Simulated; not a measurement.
**BGe (doublet): one geometry, many settings at distance Ge1–B2 = 2.379 Å**

What do other methods and options give for BGe (doublet) at this geometry, and how long do they take?

The runs use an electronic-structure code, Gaussian basis; the settings change from run to run.

22 further runs of the same task are left out: 3 for a known fault of the program, 15 that didn't finish, 4 set aside as unsound or not needed.

## Step 1: What is computed

The geometry derives from a PBE0/def2-TZVP stationary point (not a proven minimum). One bond is set to the value named and the two fragments are kept rigid. No spin-orbit coupling is included. The filled d shell of Ge may be among the frozen orbitals whatever the setting's name suggests; the logs give the count.

2 atoms, charge 0, spin multiplicity 2.

Atoms are counted from 1 here; the program's logs count them from 0.

Bond lengths: Ge1–B2 2.379 Å.

## Step 2: NEVPT2(9,6)/cc-pVDZ

The input, in.yaml:

```yaml
crystal:
  periodic: [false, false, false]
  atoms:
    - {symbol: Ge, position_ang: [0.000000, 0.000000, 0.000000]}
    - {symbol: B, position_ang: [0.000000, 0.000000, 2.379000]}
basis:
  gaussian: {orbitals: cc-pVDZ}
magnetization: {spin_polarized: false, initial_magnetization: 1}
correlation: {method: sc_nevpt2, electrons: valence, active_space: {window: {electrons: 9, orbitals: 6}, states: [{multiplicity: 2, weights: [1, 1]}, {multiplicity: 4, weights: [1]}]}}
```

Command:

```console
> dft run in.yaml --threads 1 --pin off --events-out ev --progress --plain --max-ram 2393MiB
```

The log of the run (excerpt; [...] marks lines left out):

```text
Functional definition: HF
  name "HF"
  cite "Fock, Z. Phys. 61, 126 (1930) doi:10.1007/BF01340294"
  parent pbe
[...]
769 factors; integrals over basis functions are off by at most 2.0e-7 eV
[...]
mean field -57139.33603855 eV, -2099.8318689837 hartree, gradient 8.7e-7 eV, S^2 0.750000; 13 other end points of the search recorded, 0 dependent functions left out
reference -57139.33603855 eV, -2099.8318689837 hartree; 19, 18 occupied and 22, 23 virtual orbitals, 769 factors
state -57139.62945488 eV, -2099.8426518348 hartree
state -57139.48047954 eV, -2099.8371770921 hartree
state -57139.62945488 eV, -2099.8426518348 hartree; corrected -57142.44401684 eV, -2099.9460850791 hartree
state -57139.48047954 eV, -2099.8371770921 hartree; corrected -57142.41271957 eV, -2099.9449349258 hartree
state -57139.93314570 eV, -2099.8538122669 hartree
state -57139.93314570 eV, -2099.8538122669 hartree; corrected -57142.85695327 eV, -2099.9612602130 hartree
state -57139.49857771 eV, -2099.8378421878 hartree
state -57139.49857771 eV, -2099.8378421878 hartree
state -57139.49857771 eV, -2099.8378421878 hartree; corrected -57142.44301652 eV, -2099.9460483180 hartree
state -57139.49857771 eV, -2099.8378421878 hartree; corrected -57142.44301652 eV, -2099.9460483180 hartree
state -57139.90406382 eV, -2099.8527435274 hartree
state -57139.90406382 eV, -2099.8527435274 hartree; corrected -57143.14723726 eV, -2099.9719279530 hartree
state -57139.49857771 eV, -2099.8378421878 hartree; corrected -57142.44301652 eV, -2099.9460483180 hartree
state -57139.49857771 eV, -2099.8378421878 hartree; corrected -57142.44301652 eV, -2099.9460483180 hartree
state -57139.90406382 eV, -2099.8527435274 hartree; corrected -57143.14723726 eV, -2099.9719279530 hartree
state -57139.48098938 eV, -2099.8371958285 hartree
state -57139.15303623 eV, -2099.8251437723 hartree
state -57139.48098938 eV, -2099.8371958285 hartree; corrected -57142.56229053 eV, -2099.9504315570 hartree
state -57139.15303623 eV, -2099.8251437723 hartree; corrected -57142.26756675 eV, -2099.9396006580 hartree
state -57140.16646782 eV, -2099.8623866964 hartree
state -57140.16646782 eV, -2099.8623866964 hartree; corrected -57143.21930000 eV, -2099.9745762099 hartree
state -57139.48098938 eV, -2099.8371958285 hartree; corrected -57142.56229053 eV, -2099.9504315570 hartree
state -57139.15303623 eV, -2099.8251437723 hartree; corrected -57142.26756675 eV, -2099.9396006580 hartree
state -57140.16646782 eV, -2099.8623866964 hartree; corrected -57143.21930000 eV, -2099.9745762099 hartree
the orbitals are reached from a further start. From the first start the search ends at -57139.63373379 eV, -2099.8428090820 hartree
WARN: 2 active orbitals are nearly empty or full. The corrections depend on them more than the energy does, and are more stable in an active space without them
WARN: the results are in doubt because another end's mean lies 0.081 eV lower, and its corrected mean 0.112 eV higher
Total energy: -57142.68305243 eV, -2099.9548694750 hartree
In doubt: another end's mean lies 0.081 eV lower, and its corrected mean 0.112 eV higher
```

Wall time 20 s (1 thread of Arm Neoverse V2, shared host).

From the report: 90 determinants; active occupations (of the averaged states) 2.00, 2.00, 2.00, 1.00, 1.00, 1.00. Mind the lines of doubt at the end of the log.

## Step 3: CCSD on UHF/def2-SVP

The input, in.yaml:

```yaml
crystal:
  periodic: [false, false, false]
  atoms:
    - {symbol: Ge, position_ang: [0.000000, 0.000000, 0.000000]}
    - {symbol: B, position_ang: [0.000000, 0.000000, 2.379000]}
basis:
  gaussian: {orbitals: def2-SVP}
magnetization: {spin_polarized: true, initial_magnetization: 1}
correlation: {method: ccsd, electrons: all}
accuracy: high
scf: {lower_state_search: off}
```

The command is unchanged.

The log of the run (excerpt; [...] marks lines left out):

```text
Functional definition: HF
  name "HF"
  cite "Fock, Z. Phys. 61, 126 (1930) doi:10.1007/BF01340294"
  parent pbe
[...]
797 factors; integrals over basis functions are off by at most 4.1e-9 eV
[...]
mean field -57132.86635795 eV, -2099.5941126068 hartree, gradient 3.1e-8 eV, S^2 1.789382; 0 other end points of the search recorded, 0 dependent functions left out
reference -57132.86635795 eV, -2099.5941126068 hartree; 19, 18 occupied and 27, 28 virtual orbitals, 797 factors
second order -7.11415648 eV of doubles, -0.00000000 eV of singles
cycle   1  -7.03896354 eV  change    7.5e-2 eV  update   1.0e-1
[...]
cycle  36  -7.76633274 eV  change    1.5e-9 eV  update   3.3e-9
Total energy: -57140.63269069 eV, -2099.8795200708 hartree
Checks for a lower state left out: stability, starts, cluster_reference, orbital_swaps, neighbouring_geometries, increment
```

Wall time 8 s (1 thread of Arm Neoverse V2, shared host).

From the report: ⟨S²⟩ of the determinant 1.789 (pure doublet: 0.75); correlation -7.7663 eV; T1 0.045; largest double amplitude 0.16. The determinant is far from a pure spin state, so its energy mixes those of several spin states (harmless only where they are near-degenerate, as at dissociation).

## Step 4: HF/cc-pVDZ

The input, in.yaml:

```yaml
crystal:
  periodic: [false, false, false]
  atoms:
    - {symbol: Ge, position_ang: [0.000000, 0.000000, 0.000000]}
    - {symbol: B, position_ang: [0.000000, 0.000000, 2.379000]}
basis:
  gaussian: {orbitals: cc-pVDZ}
magnetization: {spin_polarized: false, initial_magnetization: 1}
hamiltonian: {xc: hf}
accuracy: high
output: {forces: true, orbitals: {seedname: orbitals}}
```

Launched as before.

The log of the run (excerpt; [...] marks lines left out):

```text
Functional definition: HF
  name "HF"
  cite "Fock, Z. Phys. 61, 126 (1930) doi:10.1007/BF01340294"
  parent pbe
[...]
778 factors; integrals over basis functions are off by at most 4.4e-9 eV
[...]
mean field -57139.33603869 eV, -2099.8318689887 hartree, gradient 1.8e-8 eV, S^2 0.750000; 5 other end points of the search recorded, 0 dependent functions left out
[...]
reference -57139.33603869 eV, -2099.8318689887 hartree; 19, 18 occupied and 22, 23 virtual orbitals, 778 factors
Total energy: -57139.33603869 eV, -2099.8318689887 hartree
Atom 0 at     0.000000     0.000000     0.000000 Å, force    -0.000000     0.000000     0.872932 eV/Å
Atom 1 at     0.000000     0.000000     2.379000 Å, force     0.000000    -0.000000    -0.872932 eV/Å
Dipole moment:    -0.000000     0.000000    -0.267524 e Å
```

It took 2.8 s on 1 thread of Arm Neoverse V2, shared host.

## Step 5: HF/6-31G*

The input, in.yaml:

```yaml
crystal:
  periodic: [false, false, false]
  atoms:
    - {symbol: Ge, position_ang: [0.000000, 0.000000, 0.000000]}
    - {symbol: B, position_ang: [0.000000, 0.000000, 2.379000]}
basis:
  gaussian: {orbitals: "6-31G*"}
magnetization: {spin_polarized: true, initial_magnetization: 1}
hamiltonian: {xc: hf}
accuracy: high
scf: {lower_state_search: light}
output: {forces: true, orbitals: {seedname: orbitals}}
```

The command is unchanged.

The log of the run (excerpt; [...] marks lines left out):

```text
Functional definition: HF
  name "HF"
  cite "Fock, Z. Phys. 61, 126 (1930) doi:10.1007/BF01340294"
  parent pbe
[...]
824 factors; integrals over basis functions are off by at most 3.9e-9 eV
[...]
mean field -57133.04363373 eV, -2099.6006273715 hartree, gradient 2.6e-8 eV, S^2 1.857677; 9 other end points of the search recorded, 0 dependent functions left out
[...]
reference -57133.04363373 eV, -2099.6006273715 hartree; 19, 18 occupied and 31, 32 virtual orbitals, 824 factors
Total energy: -57133.04363373 eV, -2099.6006273715 hartree
Atom 0 at     0.000000     0.000000     0.000000 Å, force     0.000000     0.000000     1.860718 eV/Å
Atom 1 at     0.000000     0.000000     2.379000 Å, force    -0.000000    -0.000000    -1.860718 eV/Å
Dipole moment:     0.023990     0.000000     0.014999 e Å
```

Wall time 8 s (1 thread of Arm Neoverse V2, shared host).

From the report: ⟨S²⟩ of the determinant 1.858 (pure doublet: 0.75). The determinant is far from a pure spin state, so its energy mixes those of several spin states (harmless only where they are near-degenerate, as at dissociation).

## Step 6: MRCISD+Q(relaxed)(7,6)/STO-3G

The input, in.yaml:

```yaml
crystal:
  periodic: [false, false, false]
  atoms:
    - {symbol: Ge, position_ang: [0.000000, 0.000000, 0.000000]}
    - {symbol: B, position_ang: [0.000000, 0.000000, 2.379000]}
basis:
  gaussian: {orbitals: STO-3G}
magnetization: {spin_polarized: false, initial_magnetization: 1}
correlation: {method: fic_mrcisd_q_relaxed, electrons: outside_noble_gas, active_space: {window: {electrons: 7, orbitals: 6}}}
```

The command is unchanged.

The log of the run (excerpt; [...] marks lines left out):

```text
Functional definition: HF
  name "HF"
  cite "Fock, Z. Phys. 61, 126 (1930) doi:10.1007/BF01340294"
  parent pbe
[...]
234 factors; integrals over basis functions are off by at most 4.5e-5 eV
[...]
mean field -56486.08082880 eV, -2075.8251828177 hartree, gradient 4.3e-6 eV, S^2 0.750000; 11 other end points of the search recorded, 0 dependent functions left out
reference -56486.08082880 eV, -2075.8251828177 hartree; 19, 18 occupied and 4, 5 virtual orbitals, 234 factors
state -56487.49533860 eV, -2075.8771650942 hartree
contracted CI cycle   1: correlation 0.00000000 eV, 0.0000000000 hartree, residual 3.86e0 eV
contracted CI cycle   2: correlation -0.80544299 eV, -0.0295994838 hartree, residual 1.03e0 eV
contracted CI cycle   3: correlation -0.84923538 eV, -0.0312088245 hartree, residual 6.07e-1 eV
[...]
contracted CI cycle   9: correlation -0.87513873 eV, -0.0321607552 hartree, residual 1.06e-1 eV
contracted CI cycle  10: correlation -0.87566215 eV, -0.0321799905 hartree, residual 9.26e-2 eV
contracted CI cycle  11: correlation -0.87610327 eV, -0.0321962012 hartree, residual 6.74e-2 eV
contracted CI cycle  12: correlation -0.87631367 eV, -0.0322039333 hartree, residual 3.47e-2 eV
contracted CI cycle  13: correlation -0.87636088 eV, -0.0322056685 hartree, residual 1.54e-2 eV
contracted CI cycle  14: correlation -0.87637006 eV, -0.0322060057 hartree, residual 7.22e-3 eV
contracted CI cycle  15: correlation -0.87637186 eV, -0.0322060719 hartree, residual 3.89e-3 eV
contracted CI cycle  16: correlation -0.87637241 eV, -0.0322060922 hartree, residual 2.26e-3 eV
contracted CI cycle  17: correlation -0.87637260 eV, -0.0322060991 hartree, residual 1.18e-3 eV
state -56487.49533860 eV, -2075.8771650942 hartree; corrected -56488.42698355 eV, -2075.9114024144 hartree
Total energy: -56488.42698355 eV, -2075.9114024144 hartree
```

It took 1.8 s on 1 thread of Arm Neoverse V2, shared host.

From the report: 148 determinants; active occupations 2.00, 1.94, 1.91, 0.99, 0.08, 0.07.

## Step 7: BCCD on UHF/STO-3G

The input, in.yaml:

```yaml
crystal:
  periodic: [false, false, false]
  atoms:
    - {symbol: Ge, position_ang: [0.000000, 0.000000, 0.000000]}
    - {symbol: B, position_ang: [0.000000, 0.000000, 2.379000]}
basis:
  gaussian: {orbitals: STO-3G}
magnetization: {spin_polarized: true, initial_magnetization: 1}
correlation: {method: bccd, electrons: outside_noble_gas}
accuracy: high
```

Launched as before.

The log of the run (excerpt; [...] marks lines left out):

```text
Functional definition: HF
  name "HF"
  cite "Fock, Z. Phys. 61, 126 (1930) doi:10.1007/BF01340294"
  parent pbe
[...]
290 factors; integrals over basis functions are off by at most 4.7e-9 eV
[...]
mean field -56486.66541961 eV, -2075.8466661337 hartree, gradient 2.7e-8 eV, S^2 1.695644; 36 other end points of the search recorded, 0 dependent functions left out
determinant -56486.66541961 eV, -2075.8466661337 hartree, with singles and doubles -56488.44716906 eV, -2075.9121442183 hartree
determinant -56486.38978243 eV, -2075.8365366543 hartree, with singles and doubles -56488.25035144 eV, -2075.9049113039 hartree
determinant -56486.36336306 eV, -2075.8355657601 hartree, with singles and doubles -56488.23077062 eV, -2075.9041917223 hartree
determinant -56486.24889566 eV, -2075.8313591607 hartree, with singles and doubles -56487.90246488 eV, -2075.8921267087 hartree
[...]
determinant -56486.02458058 eV, -2075.8231157335 hartree, with singles and doubles -56488.37925887 eV, -2075.9096485649 hartree
determinant -56485.82469514 eV, -2075.8157700793 hartree, with singles and doubles -56488.40911244 eV, -2075.9107456632 hartree
determinant -56485.72125329 eV, -2075.8119686615 hartree, with singles and doubles -56488.41245839 eV, -2075.9108686246 hartree
determinant -56485.05823674 eV, -2075.7876032525 hartree, with singles and doubles -56488.24889038 eV, -2075.9048576113 hartree
15 core orbitals not correlated, not the lowest: weight in the atoms' cores, before any rotation towards them, 0.755 or more for the frozen orbitals, at most 0.365 for the correlated occupied ones
reference -56486.66541961 eV, -2075.8466661337 hartree; 4, 3 occupied and 4, 5 virtual orbitals, 290 factors
second order -0.86563024 eV of doubles, -0.00000000 eV of singles
cycle   1  -1.84014127 eV  change   -1.7e-2 eV  update   2.9e-2
[...]
cycle  54  -1.80939481 eV  change   2.2e-10 eV  update  1.7e-10
Total energy: -56488.47481442 eV, -2075.9131601664 hartree
```

It took 4.5 s on 1 thread of Arm Neoverse V2, shared host.

From the report: ⟨S²⟩ of the determinant 1.696 (pure doublet: 0.75); correlation -1.8094 eV; largest double amplitude 0.27. The determinant is far from a pure spin state, so its energy mixes those of several spin states (harmless only where they are near-degenerate, as at dissociation).

## Step 8: CCSD on UHF/cc-pVDZ

The input, in.yaml:

```yaml
crystal:
  periodic: [false, false, false]
  atoms:
    - {symbol: Ge, position_ang: [0.000000, 0.000000, 0.000000]}
    - {symbol: B, position_ang: [0.000000, 0.000000, 2.379000]}
basis:
  gaussian: {orbitals: cc-pVDZ, point_charges: [{charge: 0.50, position_ang: [2.581, -0.736, -0.246]}]}
magnetization: {spin_polarized: true, initial_magnetization: 1}
correlation: {method: ccsd, electrons: all}
scf: {lower_state_search: full}
```

Same command.

The log of the run (excerpt; [...] marks lines left out):

```text
Functional definition: HF
  name "HF"
  cite "Fock, Z. Phys. 61, 126 (1930) doi:10.1007/BF01340294"
  parent pbe
[...]
462 factors; integrals over basis functions are off by at most 1.1e-3 eV
[...]
mean field -57140.39632822 eV, -2099.8708339103 hartree, gradient 2.8e-6 eV, S^2 1.815621; 36 other end points of the search recorded, 0 dependent functions left out
determinant -57140.39632822 eV, -2099.8708339103 hartree, with singles and doubles -57144.58169094 eV, -2100.0246431534 hartree
determinant -57140.17044339 eV, -2099.8625327958 hartree, with singles and doubles -57144.53575818 eV, -2100.0229551556 hartree
determinant -57140.13878531 eV, -2099.8613693830 hartree, with singles and doubles -57144.50683711 eV, -2100.0218923259 hartree
determinant -57139.69501311 eV, -2099.8450610553 hartree, with singles and doubles -57144.38845345 eV, -2100.0175418067 hartree
[...]
determinant -57140.39632822 eV, -2099.8708339103 hartree, with singles and doubles -57144.58543003 eV, -2100.0247805623 hartree
determinant -57140.17044339 eV, -2099.8625327958 hartree, with singles and doubles -57144.53979933 eV, -2100.0231036651 hartree
determinant -57140.13878531 eV, -2099.8613693830 hartree, with singles and doubles -57144.51225418 eV, -2100.0220913996 hartree
determinant -57139.69501311 eV, -2099.8450610553 hartree, with singles and doubles -57144.38743573 eV, -2100.0175044060 hartree
determinant -57139.62943690 eV, -2099.8426511741 hartree, with singles and doubles -57144.18736238 eV, -2100.0101518463 hartree
reference -57140.39632822 eV, -2099.8708339103 hartree; 19, 18 occupied and 22, 23 virtual orbitals, 462 factors
second order -3.16902709 eV of doubles, -0.00000000 eV of singles
cycle   1  -4.18910001 eV  change    1.8e-6 eV  update   6.8e-6
WARN: the results are in doubt because among natural orbitals full CI differs from the method by +0.265 eV
Total energy: -57144.58542822 eV, -2100.0247804961 hartree
In doubt: among natural orbitals full CI differs from the method by +0.265 eV
```

Run time: 79 s. Hardware: 1 thread of Arm Neoverse V2, shared host.

From the report: ⟨S²⟩ of the determinant 1.816 (pure doublet: 0.75); correlation -4.1891 eV; T1 0.024; largest double amplitude 0.10. The determinant is far from a pure spin state, so its energy mixes those of several spin states (harmless only where they are near-degenerate, as at dissociation). Mind the lines of doubt at the end of the log.

## Step 9: BCCD on ROHF/cc-pVDZ

The input, in.yaml:

```yaml
crystal:
  periodic: [false, false, false]
  atoms:
    - {symbol: Ge, position_ang: [0.000000, 0.000000, 0.000000]}
    - {symbol: B, position_ang: [0.000000, 0.000000, 2.379000]}
basis:
  gaussian: {orbitals: cc-pVDZ}
magnetization: {spin_polarized: false, initial_magnetization: 1}
correlation: {method: bccd, electrons: outside_noble_gas, diis_vectors: 12}
```

The command is unchanged.

The log of the run (excerpt; [...] marks lines left out):

```text
Functional definition: HF
  name "HF"
  cite "Fock, Z. Phys. 61, 126 (1930) doi:10.1007/BF01340294"
  parent pbe
[...]
462 factors; integrals over basis functions are off by at most 1.1e-3 eV
[...]
mean field -57139.33602095 eV, -2099.8318683370 hartree, gradient 1.5e-6 eV, S^2 0.750000; 17 other end points of the search recorded, 0 dependent functions left out
[...]
determinant -57139.33602095 eV, -2099.8318683370 hartree, with singles and doubles -57143.39402105 eV, -2099.9809970898 hartree
determinant -57138.80652734 eV, -2099.8124098057 hartree, with singles and doubles -57143.22836664 eV, -2099.9749094026 hartree
determinant -57138.80652734 eV, -2099.8124098057 hartree, with singles and doubles -57143.22836652 eV, -2099.9749093983 hartree
determinant -57137.89491484 eV, -2099.7789086642 hartree, with singles and doubles -57142.71053700 eV, -2099.9558795146 hartree
[...]
determinant -57138.80652734 eV, -2099.8124098057 hartree, with singles and doubles -57143.22687467 eV, -2099.9748545739 hartree
determinant -57138.80652734 eV, -2099.8124098057 hartree, with singles and doubles -57143.22687467 eV, -2099.9748545736 hartree
determinant -57137.87648913 eV, -2099.7782315319 hartree, with singles and doubles -57142.86064411 eV, -2099.9613958490 hartree
unrestricted determinant -57140.13106597 eV, -2099.8610857024 hartree, S^2 1.8530
15 core orbitals not correlated: weight in the atoms' cores, before any rotation towards them, 1.000 or more for the frozen orbitals, at most 0.000 for the correlated occupied ones
reference -57139.33602095 eV, -2099.8318683370 hartree; 4, 3 occupied and 22, 23 virtual orbitals, 462 factors
second order -2.90557876 eV of doubles, -0.04670197 eV of singles
cycle   1  -4.05488166 eV  change    3.5e-3 eV  update   9.0e-3
[...]
cycle  10  -4.04836670 eV  change    2.8e-6 eV  update   6.7e-6
Total energy: -57143.38438765 eV, -2099.9806430692 hartree
```

Run time: 11 s. Hardware: 1 thread of Arm Neoverse V2, shared host.

From the report: correlation -4.0484 eV; largest double amplitude 0.09.

## Step 10: HF/6-31G*

The input, in.yaml:

```yaml
crystal:
  periodic: [false, false, false]
  atoms:
    - {symbol: Ge, position_ang: [0.000000, 0.000000, 0.000000]}
    - {symbol: B, position_ang: [0.000000, 0.000000, 2.379000]}
basis:
  gaussian: {orbitals: "6-31G*"}
magnetization: {spin_polarized: true, initial_magnetization: 1}
hamiltonian: {xc: hf}
output: {orbitals: {seedname: orbitals}}
```

The command is unchanged.

The log of the run (excerpt; [...] marks lines left out):

```text
Functional definition: HF
  name "HF"
  cite "Fock, Z. Phys. 61, 126 (1930) doi:10.1007/BF01340294"
  parent pbe
[...]
449 factors; integrals over basis functions are off by at most 9.2e-4 eV
[...]
mean field -57133.04360399 eV, -2099.6006262788 hartree, gradient 1.6e-6 eV, S^2 1.857672; 8 other end points of the search recorded, 0 dependent functions left out
reference -57133.04360399 eV, -2099.6006262788 hartree; 19, 18 occupied and 31, 32 virtual orbitals, 449 factors
Total energy: -57133.04360399 eV, -2099.6006262788 hartree
```

It took 6.5 s on 1 thread of Arm Neoverse V2, shared host.

From the report: ⟨S²⟩ of the determinant 1.858 (pure doublet: 0.75). The determinant is far from a pure spin state, so its energy mixes those of several spin states (harmless only where they are near-degenerate, as at dissociation).

## Step 11: All runs side by side

Where basis and cores are those of an earlier FCI/cc-pVDZ run (-57143.7117 eV), and the state is the same kind, the miss against it is given. † marks a result that the program doubts.

```tsv
level	correlated	functions	energy (eV)	from FCI (meV)	time
NEVPT2(9,6)/cc-pVDZ (mean of several states) †	valence	41	-57142.6831		20 s
CCSD on UHF/def2-SVP	all	46	-57140.6327		8 s
HF/cc-pVDZ		41	-57139.3360	4375.7	2.8 s
HF/6-31G*		50	-57133.0436		8 s
MRCISD+Q(relaxed)(7,6)/STO-3G	outside noble gas	23	-56488.4270		1.8 s
BCCD on UHF/STO-3G	outside noble gas	23	-56488.4748		4.5 s
CCSD on UHF/cc-pVDZ (beside a point charge) †	all	41	-57144.5854		79 s
BCCD on ROHF/cc-pVDZ	outside noble gas	41	-57143.3844	327.4	11 s
HF/6-31G*		50	-57133.0436		6.5 s
```

## Step 12: Outcome

| quantity | value |
| --- | --- |
| runs | 9 |
| quickest | MRCISD+Q(relaxed)(7,6)/STO-3G, 1.8 s |
| slowest | CCSD on UHF/cc-pVDZ (beside a point charge) †, 79 s |

What this shows: Total energies in different bases, with other cores or another treatment of relativity can't be set against each other. CCSD on UHF/cc-pVDZ (beside a point charge) † took 44 times as long as MRCISD+Q(relaxed)(7,6)/STO-3G; the jobs differ in more than the method. Hartree-Fock, CASSCF and CASCI lack dynamic correlation by design.
